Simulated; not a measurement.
# Ta3N: a frozen normal mode

Aim: for Ta3N, trace the energy along mode 4.

Method: DFT PBEsol, scalar-relativistic, plane waves, PAW.

2 further runs of the same task are left out: 2 set aside as unsound or not needed. Runs told in other sessions of the task aren't counted.

### Step 1. The starting structure

It takes space group P-3m1 (No. 164, trigonal). Conventional cell: a = 3.001 Å, b = 3.001 Å, c = 7.450 Å, α = 90.00°, β = 90.00°, γ = 120.00°. Around Ta (site symmetry -3m) lie 12 Ta at 2.99 to 3.00 Å. Ta (site symmetry 3m) is surrounded by 3 N at 2.16 Å. N (site symmetry -3m) has 6 Ta at 2.16 Å in its first shell of neighbours.

Coordinates:

```cif
data_structure
_symmetry_space_group_name_H-M 'P 1'
_symmetry_Int_Tables_number 1
_cell_length_a 3.0005
_cell_length_b 3.0005
_cell_length_c 7.4499
_cell_angle_alpha 90.000
_cell_angle_beta 90.000
_cell_angle_gamma 120.000
_cell_volume 58.09
loop_
_atom_site_label
_atom_site_type_symbol
_atom_site_fract_x
_atom_site_fract_y
_atom_site_fract_z
_atom_site_occupancy
Ta1 Ta 0.00000 0.00000 0.50000 1
Ta2 Ta 0.33333 0.66667 0.17259 1
Ta3 Ta 0.66667 0.33333 0.82741 1
N1 N 0.00000 0.00000 0.00000 1
```

It goes back to an entry of the Materials Project, which need not be the stable form.

This cell was relaxed beforehand with the same method: volume 14.52 Å³/atom, gap on the mesh none (metal).

### Step 2. Zero of energy

The reference gives a free energy of -29800.1794 eV, pressure 0.01 GPa, largest force 0.002 eV/Å and gap on the mesh none (metal). It was computed beforehand with the settings of the runs below.

### Step 3. Next: a frozen normal mode

Mode 4 of the phonon run on this cell, counted from the lowest, is frozen in: each atom moves by x times its row below, so x is the largest displacement.

```
atom      ux      uy     uz
 Ta1   0.707   0.707  0.000
 Ta2  -0.341  -0.341  0.000
 Ta3  -0.341  -0.341  0.000
  N4  -0.315  -0.315  0.000
```

### Step 4. At x = -0.400 Å

input.yaml

```yaml
crystal:
  lattice:
    - [3.0005045844, 0.0, 0.0]
    - [-1.5002522922, 2.5985131942, 0.0]
    - [0.0, 0.0, 7.4499251172]
  atoms:
    - { symbol: Ta, position: [-0.1486890008, -0.1088479031, 0.5] }
    - { symbol: Ta, position: [0.4051134503, 0.7192133592, 0.1725859884] }
    - { symbol: Ta, position: [0.7384467836, 0.3858800259, 0.8274140116] }
    - { symbol: "N", position: [0.0662554087, 0.0485023255, 0.0] }
basis:
  ecutwfc: 420
kpoints:
  mp_grid: { grid: [18, 18, 8] }
hamiltonian:
  xc: pbesol
scf:
  occupations: { method: gaussian, width: 0.15 }
output:
  forces: true
  stress: true
  eigenvalues: true
```

Command:

```sh
$ dft run input.yaml --threads 2 --pin off --max-ram 5120MiB --backend cpu --events-out ev --progress --plain --runs-dir out
```

Standard output (excerpt; [...] marks lines left out):

```text
Warning: RAYON_NUM_THREADS=2 ignored (pool sized by the plan → 2); use --threads N
[...]
Pseudopotentials: kind: paw
Pseudopotential: Ta, paw, valence charge 13, recommended cutoff 420 eV (normal), Ta.paw
Pseudopotential: N, paw, valence charge 5, recommended cutoff 420 eV (normal), N.paw
Functional definition: PBEsol
[...]
Crystal: 4 atoms, lattice volume = 58.086 Å³
Basis set: ecut = 420 eV, 1093 PW (Γ), exchange–correlation on 48×48×100 points (8 copies of the dense FFT grid, shifted against one another)
Bands: 27, of which v1, the nominal top of the filled ones, is band 22 counted from 1 (21 counted from 0)
Symmetry: 1 space group operations
Space group: P1 (ITA 1), of the structure as read, at distance tolerance 3.9e-5 Å
k-points: 1300 of 2592 (time reversal used)
[...]
SCF iter   1: F=—  HF=-29800.112415 eV  |F-HF|=—  |Δ(HF+E_count)|=         —  Δρ=1.06e-2  dr2=6.95e-2  ethr=1.77e-3  ⟨swp⟩=4.9  Hψ=145043  notcnv=0
[...]
SCF iter   7: F=-29800.100507 eV  HF=-29800.100507 eV  |F-HF|=2.79e-8  |Δ(HF+E_count)|=   8.38e-8  Δρ=5.70e-6  dr2=3.65e-8  ethr=2.27e-10  ⟨swp⟩=5.6  Hψ=127732  notcnv=0
[...]
SCF converged after 7 iterations
Free energy (F): -29800.100507 eV
[...]
E sigma→0 (E₀):  -29800.085553 eV
Entropy (-TS):   -0.029907 eV (-7.477 meV/atom)
Fermi energy:    19.312113 eV
[...]
--- Forces (eV/Å), atoms counted from 1 ---
  atom   1  Ta     0.29947549     0.15870489     0.34565807
  atom   2  Ta    -0.65080672    -0.17999820     0.12264620
  atom   3  Ta     0.20843009    -0.13664329    -0.42478361
  atom   4  N      0.14289844     0.15793245    -0.04368833
[...]
--- Stress (GPa, compression-positive) ---
        0.842220      -1.418686       7.302850
       -1.418686       0.030461      -0.617482
        7.302850      -0.617481       2.797618
  P = ⅓ Tr σ = 1.2234 GPa (12.234 kbar)
--- Band table (eV; the first three rows and the last of 1300) ---
  k-point 0: bands = ["-48.8424", "-48.7725", "-48.1619", "-15.7692", "-15.4919", "-15.0591", "-15.0507", "-14.9955", "-14.9879", "-14.4877", "-14.2915", "-14.2662", "2.0891", "10.5753", "12.6175", "13.6382", "13.6437", "15.8746", "18.0046", "18.3842", "18.8915", "18.9897", "19.5973", [...]
[...]
```

It took 85 s on 2 threads of Intel Xeon at 2.70GHz, shared host; peak memory 1.7 GiB.

### Step 5. Changed: same input

input.yaml, as its differences from that of step 4:

```diff
@@ -20,3 +20,3 @@
   forces: true
+  eigenvalues: true
   stress: true
-  eigenvalues: true
```

Command:

```sh
$ dft run input.yaml --threads 2 --pin off --max-ram 5120MiB --backend cpu --events-out ev --progress --plain --runs-dir out
```

Standard output (excerpt; [...] marks lines left out):

```text
Warning: RAYON_NUM_THREADS=2 ignored (pool sized by the plan → 2); use --threads N
[...]
[... 4 set-up lines as earlier in the session ...]
[...]
Crystal: 4 atoms, lattice volume = 58.086 Å³
Basis set: ecut = 420 eV, 1093 PW (Γ), exchange–correlation on 48×48×100 points (8 copies of the dense FFT grid, shifted against one another)
Bands: 27, of which v1, the nominal top of the filled ones, is band 22 counted from 1 (21 counted from 0)
[... 2 set-up lines as earlier in the session ...]
k-points: 1300 of 2592 (time reversal used)
[...]
SCF iter   1: F=—  HF=-29800.112415 eV  |F-HF|=—  |Δ(HF+E_count)|=         —  Δρ=1.06e-2  dr2=6.95e-2  ethr=1.77e-3  ⟨swp⟩=4.9  Hψ=145043  notcnv=0
[...]
SCF iter   7: F=-29800.100507 eV  HF=-29800.100507 eV  |F-HF|=2.79e-8  |Δ(HF+E_count)|=   8.38e-8  Δρ=5.70e-6  dr2=3.65e-8  ethr=2.27e-10  ⟨swp⟩=5.6  Hψ=127732  notcnv=0
[...]
SCF converged after 7 iterations
Free energy (F): -29800.100507 eV
[...]
E sigma→0 (E₀):  -29800.085553 eV
Entropy (-TS):   -0.029907 eV (-7.477 meV/atom)
Fermi energy:    19.312113 eV
[...]
--- Forces (eV/Å), atoms counted from 1 ---
  atom   1  Ta     0.29947549     0.15870489     0.34565807
  atom   2  Ta    -0.65080672    -0.17999820     0.12264620
  atom   3  Ta     0.20843009    -0.13664329    -0.42478361
  atom   4  N      0.14289844     0.15793245    -0.04368833
[...]
--- Stress (GPa, compression-positive) ---
        0.842220      -1.418686       7.302850
       -1.418686       0.030461      -0.617482
        7.302850      -0.617481       2.797618
  P = ⅓ Tr σ = 1.2234 GPa (12.234 kbar)
--- Band table (eV; the first three rows and the last of 1300) ---
[... band rows left out ...]
[...]
```

It took 77 s on 2 threads of Intel Xeon at 2.70GHz, shared host; peak memory 1.7 GiB.

```csv
run,ending,energy change,pressure (GPa),gap (eV),force (eV/Å),cycles,time
step 4,converged,0,1.2,0.00,0.69,7,85 s
variant,converged,0.0 meV/atom,1.2,0.00,0.69,7,77 s
```

Energy and cycle count are those of the reference, so the change (incidental keys) left the result and the number of cycles as they were.

### Step 6. At x = 0.300 Å

input.yaml

```yaml
crystal:
  lattice:
    - [3.0005045844, 0.0, 0.0]
    - [-1.5002522922, 2.5985131942, 0.0]
    - [0.0, 0.0, 7.4499251172]
  atoms:
    - { symbol: Ta, position: [0.1115167506, 0.0816359274, 0.5] }
    - { symbol: Ta, position: [0.2794982456, 0.6272566472, 0.1725859884] }
    - { symbol: Ta, position: [0.612831579, 0.2939233139, 0.8274140116] }
    - { symbol: "N", position: [-0.0496915566, -0.0363767441, 0.0] }
basis:
  ecutwfc: 420
kpoints:
  mp_grid: { grid: [18, 18, 8] }
hamiltonian:
  xc: pbesol
scf:
  occupations: { method: gaussian, width: 0.15 }
output:
  forces: true
  stress: true
  eigenvalues: true
```

Command:

```sh
$ dft run input.yaml --threads 2 --pin off --max-ram 5120MiB --backend cpu --events-out ev --progress --plain --runs-dir out
```

Standard output (excerpt; [...] marks lines left out):

```text
Warning: RAYON_NUM_THREADS=2 ignored (pool sized by the plan → 2); use --threads N
[...]
[... 4 set-up lines as earlier in the session ...]
[...]
Crystal: 4 atoms, lattice volume = 58.086 Å³
Basis set: ecut = 420 eV, 1093 PW (Γ), exchange–correlation on 48×48×100 points (8 copies of the dense FFT grid, shifted against one another)
Bands: 27, of which v1, the nominal top of the filled ones, is band 22 counted from 1 (21 counted from 0)
[... 2 set-up lines as earlier in the session ...]
k-points: 1300 of 2592 (time reversal used)
[...]
SCF iter   1: F=—  HF=-29800.148575 eV  |F-HF|=—  |Δ(HF+E_count)|=         —  Δρ=1.04e-2  dr2=7.49e-2  ethr=1.77e-3  ⟨swp⟩=4.9  Hψ=145054  notcnv=0
[...]
SCF iter   7: F=-29800.136170 eV  HF=-29800.136170 eV  |F-HF|=5.91e-8  |Δ(HF+E_count)|=   1.22e-7  Δρ=6.41e-6  dr2=6.97e-8  ethr=2.27e-10  ⟨swp⟩=4.3  Hψ=137080  notcnv=0
[...]
SCF converged after 7 iterations
Free energy (F): -29800.136170 eV
[...]
E sigma→0 (E₀):  -29800.119930 eV
Entropy (-TS):   -0.032479 eV (-8.120 meV/atom)
Fermi energy:    19.330385 eV
[...]
--- Forces (eV/Å), atoms counted from 1 ---
  atom   1  Ta    -0.13410348    -0.10303651    -0.18121019
  atom   2  Ta    -0.17979512     0.08381206     0.27473618
  atom   3  Ta     0.38835147     0.10314687    -0.11398537
  atom   4  N     -0.07444635    -0.08391625     0.02069071
[...]
--- Stress (GPa, compression-positive) ---
        0.321261      -1.137606       5.133194
       -1.137606       0.073393      -0.266011
        5.133194      -0.266010       1.961153
  P = ⅓ Tr σ = 0.7853 GPa (7.853 kbar)
--- Band table (eV; the first three rows and the last of 1300) ---
[... band rows left out ...]
[...]
```

Wall time 87 s (2 threads of Intel Xeon at 2.70GHz, shared host); peak memory 1.7 GiB.

### Step 7. Variant: dr2_threshold 1.0e-08

input.yaml, as its differences from that of step 6:

```diff
@@ -18,5 +18,6 @@
   occupations: { method: gaussian, width: 0.15 }
+  convergence: { dr2_threshold: 1.0e-08 }
 output:
   forces: true
+  eigenvalues: true
   stress: true
-  eigenvalues: true
```

Command:

```sh
$ dft run input.yaml --threads 2 --pin off --max-ram 5120MiB --backend cpu --events-out ev --progress --plain --runs-dir out
```

Standard output (excerpt; [...] marks lines left out):

```text
Warning: output.stress: scf.convergence.dr2_threshold = 1e-8 eV is looser than the 4e-10 eV advised for a printed stress (1e-10 eV for each atom of the cell: 4). What an SCF threshold leaves in a stress goes as its square root, and in the free energy as the threshold itself, and one [...]
Warning: RAYON_NUM_THREADS=2 ignored (pool sized by the plan → 2); use --threads N
[...]
[... 4 set-up lines as earlier in the session ...]
[...]
Crystal: 4 atoms, lattice volume = 58.086 Å³
Basis set: ecut = 420 eV, 1093 PW (Γ), exchange–correlation on 48×48×100 points (8 copies of the dense FFT grid, shifted against one another)
Bands: 27, of which v1, the nominal top of the filled ones, is band 22 counted from 1 (21 counted from 0)
[... 2 set-up lines as earlier in the session ...]
k-points: 1300 of 2592 (time reversal used)
[...]
SCF iter   1: F=—  HF=-29800.148575 eV  |F-HF|=—  |Δ(HF+E_count)|=         —  Δρ=1.04e-2  dr2=7.49e-2  ethr=1.77e-3  ⟨swp⟩=4.9  Hψ=145054  notcnv=0
[...]
SCF iter   8: F=-29800.136170 eV  HF=-29800.136170 eV  |F-HF|=3.07e-9  |Δ(HF+E_count)|=   8.68e-9  Δρ=1.90e-6  dr2=3.86e-9  ethr=2.27e-11  ⟨swp⟩=5.3  Hψ=119794  notcnv=0
[...]
SCF converged after 8 iterations
Free energy (F): -29800.136170 eV
[...]
E sigma→0 (E₀):  -29800.119930 eV
Entropy (-TS):   -0.032480 eV (-8.120 meV/atom)
Fermi energy:    19.330392 eV
[...]
--- Forces (eV/Å), atoms counted from 1 ---
  atom   1  Ta    -0.13411409    -0.10302840    -0.18142478
  atom   2  Ta    -0.17980404     0.08379275     0.27495985
  atom   3  Ta     0.38836507     0.10315048    -0.11410817
  atom   4  N     -0.07444836    -0.08391576     0.02051893
[...]
--- Stress (GPa, compression-positive) ---
        0.321396      -1.137576       5.133298
       -1.137576       0.073414      -0.265935
        5.133298      -0.265935       1.961075
  P = ⅓ Tr σ = 0.7853 GPa (7.853 kbar)
--- Band table (eV; the first three rows and the last of 1300) ---
[... band rows left out ...]
[...]
```

Wall time 59 s (2 threads of Intel Xeon at 2.70GHz, shared host); peak memory 1.7 GiB.

```csv
run,ending,energy change,pressure (GPa),gap (eV),force (eV/Å),cycles,time
step 6,converged,0,0.8,0.00,0.42,7,87 s
variant,converged,0.0 meV/atom,0.8,0.00,0.42,8,59 s
```

With the changed convergence setting the energy agrees within 0.5 meV/atom. Cost: 8 SCF cycles against 7, 59 s against 87 s.

### Step 8. x = -0.200 Å

input.yaml

```yaml
crystal:
  lattice:
    - [3.0005045844, 0.0, 0.0]
    - [-1.5002522922, 2.5985131942, 0.0]
    - [0.0, 0.0, 7.4499251172]
  atoms:
    - { symbol: Ta, position: [-0.0743445004, -0.0544239516, 0.5] }
    - { symbol: Ta, position: [0.3692233918, 0.692940013, 0.1725859884] }
    - { symbol: Ta, position: [0.7025567251, 0.3596066796, 0.8274140116] }
    - { symbol: "N", position: [0.0331277044, 0.0242511627, 0.0] }
basis:
  ecutwfc: 420
kpoints:
  mp_grid: { grid: [18, 18, 8] }
hamiltonian:
  xc: pbesol
scf:
  occupations: { method: gaussian, width: 0.15 }
output:
  forces: true
  stress: true
  eigenvalues: true
```

Command:

```sh
$ dft run input.yaml --threads 2 --pin off --max-ram 5120MiB --backend cpu --events-out ev --progress --plain --runs-dir out
```

Standard output (excerpt; [...] marks lines left out):

```text
[...]
SCF converged after 7 iterations
Free energy (F): -29800.156559 eV
[...]
E sigma→0 (E₀):  -29800.138891 eV
Entropy (-TS):   -0.035335 eV (-8.834 meV/atom)
Fermi energy:    19.340554 eV
[...]
--- Forces (eV/Å), atoms counted from 1 ---
  atom   1  Ta     0.08440571     0.08108176     0.06698861
  atom   2  Ta    -0.19494002    -0.05586220     0.05862890
  atom   3  Ta     0.08545105    -0.05275905    -0.12069280
  atom   4  N      0.02507820     0.02753500    -0.00514924
[...]
--- Stress (GPa, compression-positive) ---
       -0.010228      -0.716735       2.803563
       -0.716735      -0.036960      -0.069261
        2.803564      -0.069261       1.226566
  P = ⅓ Tr σ = 0.3931 GPa (3.931 kbar)
--- Band table (eV; the first three rows and the last of 1300) ---
  k-point 0: bands = ["-48.8124", "-48.7747", "-48.2078", "-15.7421", "-15.4148", "-15.0274", "-15.0223", "-14.9874", "-14.9831", "-14.5400", "-14.3406", "-14.3313", "2.1179", "10.5985", "12.5742", "13.6717", "13.6721", "15.7950", "17.9820", "18.8013", "18.8477", "18.8862", "19.6273", [...]
[...]
```

It took 70 s on 2 threads of Intel Xeon at 2.70GHz, shared host; peak memory 1.7 GiB.

### Step 9. x = 0.100 Å

input.yaml

```yaml
crystal:
  lattice:
    - [3.0005045844, 0.0, 0.0]
    - [-1.5002522922, 2.5985131942, 0.0]
    - [0.0, 0.0, 7.4499251172]
  atoms:
    - { symbol: Ta, position: [0.0371722502, 0.0272119758, 0.5] }
    - { symbol: Ta, position: [0.3153883041, 0.6535299935, 0.1725859884] }
    - { symbol: Ta, position: [0.6487216374, 0.3201966602, 0.8274140116] }
    - { symbol: "N", position: [-0.0165638522, -0.0121255814, 0.0] }
basis:
  ecutwfc: 420
kpoints:
  mp_grid: { grid: [18, 18, 8] }
hamiltonian:
  xc: pbesol
scf:
  occupations: { method: gaussian, width: 0.15 }
output:
  forces: true
  stress: true
  eigenvalues: true
```

Command:

```sh
$ dft run input.yaml --threads 2 --pin off --max-ram 5120MiB --backend cpu --events-out ev --progress --plain --runs-dir out
```

Standard output (excerpt; [...] marks lines left out):

```text
[...]
SCF converged after 7 iterations
Free energy (F): -29800.172254 eV
[...]
E sigma→0 (E₀):  -29800.153953 eV
Entropy (-TS):   -0.036601 eV (-9.150 meV/atom)
Fermi energy:    19.346865 eV
[...]
--- Forces (eV/Å), atoms counted from 1 ---
  atom   1  Ta    -0.06188979    -0.06169091    -0.00969533
  atom   2  Ta    -0.00515388     0.03182299     0.02605216
  atom   3  Ta     0.06892808     0.03187793    -0.01671895
  atom   4  N     -0.00188207    -0.00200774     0.00041176
[...]
--- Stress (GPa, compression-positive) ---
       -0.070887      -0.226458       0.797100
       -0.226458      -0.073211      -0.006863
        0.797100      -0.006863       0.477443
  P = ⅓ Tr σ = 0.1111 GPa (1.111 kbar)
--- Band table (eV; the first three rows and the last of 1300) ---
  k-point 0: bands = ["-48.8111", "-48.7777", "-48.2183", "-15.7397", "-15.3975", "-15.0217", "-15.0198", "-14.9862", "-14.9849", "-14.5515", "-14.3528", "-14.3499", "2.1281", "10.6063", "12.5605", "13.6828", "13.6828", "15.7738", "17.9773", "18.8263", "18.8382", "18.9377", "19.6370", [...]
[...]
```

Wall time 66 s (2 threads of Intel Xeon at 2.70GHz, shared host); peak memory 1.7 GiB.

[end of part 1 of 2]
